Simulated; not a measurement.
**GeP2H (doublet): one geometry, many settings at a displaced geometry (v2)**

Aim: run GeP2H (doublet) at one geometry under a spread of methods and options, and see what each costs and gives.

The runs use an electronic-structure code, Gaussian basis; the settings change from run to run.

27 further runs of the same task are left out: 13 that didn't finish, 14 set aside as unsound or not needed.

**1. The geometry**

The geometry is a PBE0/def2-TZVP stationary point (not a proven minimum) with its atoms shifted at random (size 0.100 Å). No spin-orbit coupling is included. The filled d shell of Ge may be among the frozen orbitals whatever the setting's name suggests; the logs give the count.

4 atoms, charge 0, spin multiplicity 2.

Atoms are counted from 1 here; the program's logs count them from 0.

Bond lengths: Ge1–P2 2.394 Å, Ge1–H4 1.556 Å, P2–P3 2.028 Å. Angles: P2–Ge1–H4 92.9°, Ge1–P2–P3 88.0°.

**2. NEVPT4(SD)(3,2)/STO-3G**

in.yaml reads:

```yaml
crystal:
  periodic: [false, false, false]
  atoms:
    - {symbol: Ge, position_ang: [0.057860, -0.184615, 1.151294]}
    - {symbol: P, position_ang: [-0.107014, 1.076457, -0.876677]}
    - {symbol: P, position_ang: [-0.030394, -0.679072, -1.889709]}
    - {symbol: H, position_ang: [0.052715, 1.093263, 2.039205]}
basis:
  gaussian: {orbitals: STO-3G}
magnetization: {spin_polarized: false, initial_magnetization: 1}
correlation: {method: fic_nevpt4_sd, electrons: outside_noble_gas, active_space: {window: {electrons: 3, orbitals: 2}}}
```

Launch:

```
> dft run in.yaml --threads 1 --pin off --events-out ev --progress --plain --max-ram 2393MiB
```

Output:

```text
Functional definition: HF
  name "HF"
  cite "Fock, Z. Phys. 61, 126 (1930) doi:10.1007/BF01340294"
  parent pbe
  exchange = exact_x
  correlation = 0
381 factors; integrals over basis functions are off by at most 2.7e-5 eV
mean field evaluation 1: about -74178.5965 eV, gradient 5.9e0 eV
mean field evaluation 2: about -74178.6216 eV, gradient 5.9e0 eV
mean field evaluation 4: about -74179.1264 eV, gradient 1.4e0 eV
mean field evaluation 8: about -74179.1569 eV, gradient 6.2e-3 eV
mean field evaluation 16: about -74179.1546 eV, gradient 2.9e-1 eV
mean field evaluation 32: about -74178.2727 eV, gradient 1.3e-1 eV
mean field -74179.15687057 eV, -2726.0337345549 hartree, gradient 6.3e-6 eV, S^2 0.750000; 6 other end points of the search recorded, 0 dependent functions left out
reference -74179.15687057 eV, -2726.0337345549 hartree; 32, 31 occupied and 5, 6 virtual orbitals, 381 factors
state -74179.15687057 eV, -2726.0337345549 hartree
state -74179.15687057 eV, -2726.0337345549 hartree; corrected -74183.11863536 eV, -2726.1793267257 hartree
WARN: 1 active orbitals are nearly empty or full. The corrections depend on them more than the energy does, and are more stable in an active space without them
Total energy: -74183.11863536 eV, -2726.1793267257 hartree
```

Wall time 3.1 s (1 thread of Arm Neoverse V1, shared host).

From the report: 2 determinants; active occupations 2.00, 1.00. The report marks this result as in doubt.

**3. MP2 on UHF/cc-pVDZ**

in.yaml reads:

```yaml
crystal:
  periodic: [false, false, false]
  atoms:
    - {symbol: Ge, position_ang: [0.057860, -0.184615, 1.151294]}
    - {symbol: P, position_ang: [-0.107014, 1.076457, -0.876677]}
    - {symbol: P, position_ang: [-0.030394, -0.679072, -1.889709]}
    - {symbol: H, position_ang: [0.052715, 1.093263, 2.039205]}
basis:
  gaussian: {orbitals: cc-pVDZ}
magnetization: {spin_polarized: true, initial_magnetization: 1}
correlation: {method: mp2, electrons: outside_noble_gas}
accuracy: high
output: {forces: true}
```

Same command.

Output:

```text
Functional definition: HF
  name "HF"
  cite "Fock, Z. Phys. 61, 126 (1930) doi:10.1007/BF01340294"
  parent pbe
  exchange = exact_x
  correlation = 0
1441 factors; integrals over basis functions are off by at most 4.4e-9 eV
mean field evaluation 1: about -75030.1126 eV, gradient 7.2e0 eV
mean field evaluation 2: about -75030.1245 eV, gradient 7.2e0 eV
mean field evaluation 4: about -75030.9541 eV, gradient 1.5e0 eV
mean field evaluation 8: about -75031.0636 eV, gradient 5.2e-1 eV
mean field evaluation 16: about -75031.2366 eV, gradient 6.4e-1 eV
mean field evaluation 32: about -75030.4408 eV, gradient 8.9e-1 eV
mean field evaluation 64: about -75030.2310 eV, gradient 1.5e-3 eV
mean field evaluation 96: about -75030.4426 eV, gradient 1.1e0 eV
mean field -75031.27895604 eV, -2757.3486436070 hartree, gradient 2.4e-8 eV, S^2 1.411529; 9 other end points of the search recorded, 0 dependent functions left out
24 core orbitals not correlated: weight in the atoms' cores, before any rotation towards them, 0.999 or more for the frozen orbitals, at most 0.000 for the correlated occupied ones
reference -75031.27895604 eV, -2757.3486436070 hartree; 8, 7 occupied and 36, 37 virtual orbitals, 1441 factors
second order -7.02644211 eV of doubles, -0.00000000 eV of singles
the calculation of the forces begins
Total energy: -75038.30539815 eV, -2757.6068605919 hartree
Atom 0 at     0.057860    -0.184615     1.151294 Å, force     0.044887    -1.119404    -0.157246 eV/Å
Atom 1 at    -0.107014     1.076457    -0.876677 Å, force     0.004986    -0.264830    -0.511925 eV/Å
Atom 2 at    -0.030394    -0.679072    -1.889709 Å, force    -0.026493     0.565902     0.376217 eV/Å
Atom 3 at     0.052715     1.093263     2.039205 Å, force    -0.023380     0.818332     0.292954 eV/Å
Dipole moment:    -0.005455    -0.025233     0.119579 e Å
```

It took 20 s on 1 thread of Arm Neoverse V1, shared host; peak memory 0.26 GiB.

From the report: ⟨S²⟩ of the determinant 1.412 (pure doublet: 0.75). The determinant is far from a pure spin state, so its energy mixes those of several spin states (harmless only where they are near-degenerate, as at dissociation).

**4. CCSD/6-31G**

in.yaml reads:

```yaml
crystal:
  periodic: [false, false, false]
  atoms:
    - {symbol: Ge, position_ang: [0.057860, -0.184615, 1.151294]}
    - {symbol: P, position_ang: [-0.107014, 1.076457, -0.876677]}
    - {symbol: P, position_ang: [-0.030394, -0.679072, -1.889709]}
    - {symbol: H, position_ang: [0.052715, 1.093263, 2.039205]}
basis:
  gaussian: {orbitals: 6-31G}
magnetization: {spin_polarized: false, initial_magnetization: 1}
hamiltonian: {xc: {name: r2SCAN}}
correlation: {method: ccsd, electrons: outside_noble_gas}
scf: {omitted_lower_state_checks: [cluster_reference]}
```

Same command.

Output:

```text
Functional definition: r2SCAN
  name "r2SCAN"
  cite "Furness, Kaplan, Ning, Perdew & Sun, J. Phys. Chem. Lett. 11, 8208 (2020) doi:10.1021/acs.jpclett.0c02405"
  cite "Furness, Kaplan, Ning, Perdew & Sun, J. Phys. Chem. Lett. 11, 9248 (2020) doi:10.1021/acs.jpclett.0c03077"
  parent r2scan
  parameter k0 = 0.174
  parameter k1 = 0.065
  parameter a1 = 4.9479
  exchange = r2scan_x(k0 = k0, k1 = k1, a1 = a1)
  correlation = r2scan_c
these checks for a lower state are left out or cut short: cluster_reference
562 factors; integrals over basis functions are off by at most 4.4e-4 eV
mean field evaluation 1: about -75095.5747 eV, gradient 1.1e1 eV
mean field evaluation 2: about -75095.5762 eV, gradient 1.1e1 eV
mean field evaluation 4: about -75095.5612 eV, gradient 7.4e0 eV
mean field evaluation 8: about -75095.9648 eV, gradient 5.6e-1 eV
mean field evaluation 16: about -75095.9677 eV, gradient 2.4e-4 eV
mean field evaluation 32: about -75094.4432 eV, gradient 1.3e1 eV
mean field -75095.96773876 eV, -2759.7259125243 hartree, gradient 3.0e-6 eV, S^2 0.750000; 6 other end points of the search recorded, 0 dependent functions left out
24 core orbitals not correlated: weight in the atoms' cores, before any rotation towards them, 0.998 or more for the frozen orbitals, at most 0.000 for the correlated occupied ones
reference -75018.90904336 eV, -2756.8940577008 hartree; 8, 7 occupied and 25, 26 virtual orbitals, 562 factors
second order -4.56999453 eV of doubles, -0.34151748 eV of singles
cycle   1  -4.88539554 eV  change    1.1e-2 eV  update   1.0e-1
cycle   2  -5.12269474 eV  change   -2.4e-1 eV  update   3.7e-2
cycle   3  -5.21931825 eV  change   -9.7e-2 eV  update   2.1e-2
cycle   4  -5.22751939 eV  change   -8.2e-3 eV  update   9.2e-3
cycle   5  -5.23100342 eV  change   -3.5e-3 eV  update   4.5e-3
cycle   6  -5.23115847 eV  change   -1.6e-4 eV  update   2.0e-3
cycle   7  -5.23205148 eV  change   -8.9e-4 eV  update   1.0e-3
cycle   8  -5.23226638 eV  change   -2.1e-4 eV  update   5.8e-4
cycle   9  -5.23228444 eV  change   -1.8e-5 eV  update   3.9e-4
cycle  10  -5.23240618 eV  change   -1.2e-4 eV  update   2.6e-4
cycle  11  -5.23242176 eV  change   -1.6e-5 eV  update   2.0e-4
cycle  12  -5.23246245 eV  change   -4.1e-5 eV  update   1.6e-4
cycle  13  -5.23240754 eV  change    5.5e-5 eV  update   1.2e-4
cycle  14  -5.23238308 eV  change    2.4e-5 eV  update   6.0e-5
cycle  15  -5.23240124 eV  change   -1.8e-5 eV  update   2.4e-5
cycle  16  -5.23239994 eV  change    1.3e-6 eV  update   1.1e-5
Total energy: -75024.14144331 eV, -2757.0863448519 hartree
Checks for a lower state left out: cluster_reference
```

Run time: 17 s. Hardware: 1 thread of Arm Neoverse V1, shared host.

From the report: correlation -5.2324 eV; T1 0.024; largest double amplitude 0.10. The orbitals are Kohn-Sham ones, so correlation energy and T1 don't compare with those on Hartree-Fock orbitals.

**5. MP2 on ROHF/cc-pVDZ**

Changes to in.yaml since step 4:

```diff
@@ -8,6 +8,5 @@
 basis:
-  gaussian: {orbitals: 6-31G}
+  gaussian: {orbitals: cc-pVDZ}
 magnetization: {spin_polarized: false, initial_magnetization: 1}
-hamiltonian: {xc: {name: r2SCAN}}
-correlation: {method: ccsd, electrons: outside_noble_gas}
-scf: {omitted_lower_state_checks: [cluster_reference]}
+correlation: {method: mp2, electrons: valence}
+output: {forces: true}
```

Same command.

Output:

```text
Functional definition: HF
  name "HF"
  cite "Fock, Z. Phys. 61, 126 (1930) doi:10.1007/BF01340294"
  parent pbe
  exchange = exact_x
  correlation = 0
757 factors; integrals over basis functions are off by at most 1.2e-3 eV
mean field evaluation 1: about -75030.1024 eV, gradient 8.9e0 eV
mean field evaluation 2: about -75030.1100 eV, gradient 8.9e0 eV
mean field evaluation 4: about -75030.8505 eV, gradient 1.6e0 eV
mean field evaluation 8: about -75030.8961 eV, gradient 1.4e-1 eV
mean field evaluation 16: about -75030.3941 eV, gradient 2.8e0 eV
mean field evaluation 32: about -75029.9234 eV, gradient 3.8e0 eV
mean field -75030.89666253 eV, -2757.3345945795 hartree, gradient 4.1e-6 eV, S^2 0.750000; 6 other end points of the search recorded, 0 dependent functions left out
mean field evaluation 64: about -75031.2246 eV, gradient 1.3e0 eV
unrestricted determinant -75031.27880221 eV, -2757.3486379539 hartree, S^2 1.4115
19 core orbitals not correlated: weight in the atoms' cores, before any rotation towards them, 1.000 or more for the frozen orbitals, at most 0.000 for the correlated occupied ones
reference -75030.89666253 eV, -2757.3345945795 hartree; 13, 12 occupied and 36, 37 virtual orbitals, 757 factors
second order -8.36756561 eV of doubles, -0.07621902 eV of singles
the calculation of the forces begins
Total energy: -75039.34044716 eV, -2757.6448979414 hartree
Atom 0 at     0.057860    -0.184615     1.151294 Å, force     0.002914    -0.683717    -0.129932 eV/Å
Atom 1 at    -0.107014     1.076457    -0.876677 Å, force    -0.033100     0.326822    -0.013213 eV/Å
Atom 2 at    -0.030394    -0.679072    -1.889709 Å, force     0.020412    -0.197047    -0.147842 eV/Å
Atom 3 at     0.052715     1.093263     2.039205 Å, force     0.009774     0.553941     0.290986 eV/Å
Dipole moment:     0.006513    -0.040792     0.142566 e Å
```

Run time: 9.5 s. Hardware: 1 thread of Arm Neoverse V1, shared host.

**6. MP2 on UHF/cc-pVDZ**

Changes to in.yaml since step 5:

```diff
@@ -9,4 +9,4 @@
   gaussian: {orbitals: cc-pVDZ}
-magnetization: {spin_polarized: false, initial_magnetization: 1}
-correlation: {method: mp2, electrons: valence}
+magnetization: {spin_polarized: true, initial_magnetization: 1}
+correlation: {method: mp2, electrons: outside_noble_gas}
 output: {forces: true}
```

Same command.

Output:

```text
Functional definition: HF
  name "HF"
  cite "Fock, Z. Phys. 61, 126 (1930) doi:10.1007/BF01340294"
  parent pbe
  exchange = exact_x
  correlation = 0
757 factors; integrals over basis functions are off by at most 1.2e-3 eV
mean field evaluation 1: about -75030.1177 eV, gradient 7.2e0 eV
mean field evaluation 2: about -75030.1253 eV, gradient 7.2e0 eV
mean field evaluation 4: about -75030.9539 eV, gradient 1.5e0 eV
mean field evaluation 8: about -75031.0630 eV, gradient 5.2e-1 eV
mean field evaluation 16: about -75031.2353 eV, gradient 6.5e-1 eV
mean field evaluation 32: about -75030.4995 eV, gradient 2.8e-1 eV
mean field evaluation 64: about -75030.2308 eV, gradient 3.0e-6 eV
mean field evaluation 96: about -75030.6575 eV, gradient 4.7e0 eV
mean field -75031.27880221 eV, -2757.3486379539 hartree, gradient 2.0e-6 eV, S^2 1.411523; 9 other end points of the search recorded, 0 dependent functions left out
24 core orbitals not correlated: weight in the atoms' cores, before any rotation towards them, 0.999 or more for the frozen orbitals, at most 0.000 for the correlated occupied ones
reference -75031.27880221 eV, -2757.3486379539 hartree; 8, 7 occupied and 36, 37 virtual orbitals, 757 factors
second order -7.02641694 eV of doubles, -0.00000000 eV of singles
the calculation of the forces begins
Total energy: -75038.30521915 eV, -2757.6068540138 hartree
Atom 0 at     0.057860    -0.184615     1.151294 Å, force     0.044894    -1.119432    -0.157184 eV/Å
Atom 1 at    -0.107014     1.076457    -0.876677 Å, force     0.004982    -0.264780    -0.511987 eV/Å
Atom 2 at    -0.030394    -0.679072    -1.889709 Å, force    -0.026495     0.565880     0.376189 eV/Å
Atom 3 at     0.052715     1.093263     2.039205 Å, force    -0.023382     0.818333     0.292982 eV/Å
Dipole moment:    -0.005456    -0.025229     0.119584 e Å
```

Wall time 13 s (1 thread of Arm Neoverse V1, shared host).

From the report: ⟨S²⟩ of the determinant 1.412 (pure doublet: 0.75). The determinant is far from a pure spin state, so its energy mixes those of several spin states (harmless only where they are near-degenerate, as at dissociation).

(Continued in part 2 of 2.)
